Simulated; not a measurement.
# ScPd: the cost of one run

Method: DFT PBE, scalar-relativistic, plane waves, PAW.

5 further runs of the same task are left out: 5 set aside as unsound or not needed.

### Step 1. The structure to begin with

The structure is cubic, space group Pm-3m (No. 221). Conventional cell: a = 3.174 Å, b = 3.174 Å, c = 3.174 Å, α = 90.00°, β = 90.00°, γ = 90.00°. Ta (site symmetry m-3m) has 8 Ru at 2.75 Å in its first shell of neighbours. Around Ru (site symmetry m-3m) lie 8 Ta at 2.75 Å.

Coordinates:

```cif
data_structure
_symmetry_space_group_name_H-M 'Pm-3m'
_symmetry_Int_Tables_number 221
_cell_length_a 3.1737
_cell_length_b 3.1737
_cell_length_c 3.1737
_cell_angle_alpha 90.000
_cell_angle_beta 90.000
_cell_angle_gamma 90.000
_cell_volume 31.97
loop_
_atom_site_label
_atom_site_type_symbol
_atom_site_symmetry_multiplicity
_atom_site_Wyckoff_symbol
_atom_site_fract_x
_atom_site_fract_y
_atom_site_fract_z
_atom_site_occupancy
Ta1 Ta 1 b 0.50000 0.50000 0.50000 1
Ru1 Ru 1 a 0.00000 0.00000 0.00000 1
```

It is the result of an earlier relaxation at this level (volume 15.98 Å³/atom; gap on the mesh: none (metal)).

### Step 2. The film's bulk: ScPd

Relaxed beforehand at this level: -4555.2228 eV/atom, gap on the mesh none (metal).

```cif
data_structure
_symmetry_space_group_name_H-M 'P 1'
_symmetry_Int_Tables_number 1
_cell_length_a 3.3160
_cell_length_b 3.3160
_cell_length_c 3.3160
_cell_angle_alpha 90.000
_cell_angle_beta 90.000
_cell_angle_gamma 90.000
_cell_volume 36.46
loop_
_atom_site_label
_atom_site_type_symbol
_atom_site_fract_x
_atom_site_fract_y
_atom_site_fract_z
_atom_site_occupancy
Sc1 Sc 0.50000 0.50000 0.50000 1
Pd1 Pd 0.00000 0.00000 0.00000 1
```


### Step 3. ScPd strained to the base's plane

The (110) plane of ScPd is fitted to the (110) plane of TaRu, a strain of -4.3 % along x and -4.3 % along y; the third vector and the atoms relax.

The input, input.yaml:

```yaml
crystal:
  lattice:
    - [3.1736664294, 0.0, 0.0]
    - [0.0, 4.488242107, 0.0]
    - [0.0, 2.2441210535, 2.4715675452]
  atoms:
    - { symbol: Sc, position: [0.5, 0.5, 0.0] }
    - { symbol: Pd, position: [0.0, 0.0, 0.0] }
basis:
  ecutwfc: 420
kpoints:
  mp_grid: { grid: [11, 8, 14] }
hamiltonian:
  xc: pbe
scf:
  occupations: { method: gaussian, width: 0.1 }
output:
  forces: true
  stress: true
  eigenvalues: true
  write_density: true
  write_potential: true
  elf: true
  volumetric_format: npy
relax:
  adjacent_minimum: "off"
  f_tol: 0.01
  max_steps: 50
  cell: { fix: [a, b, gamma], stress_tol: 0.1 }
```

Run with:

```bash
dft run input.yaml --threads 2 --pin off --max-ram 5120MiB --backend cpu --events-out ev --progress --plain --runs-dir out
```

**Question.** How long does this run take on 2 threads of Arm Neoverse V1, shared host, and how much memory does it need?

About 28 s, with a peak of 0.5 GiB.
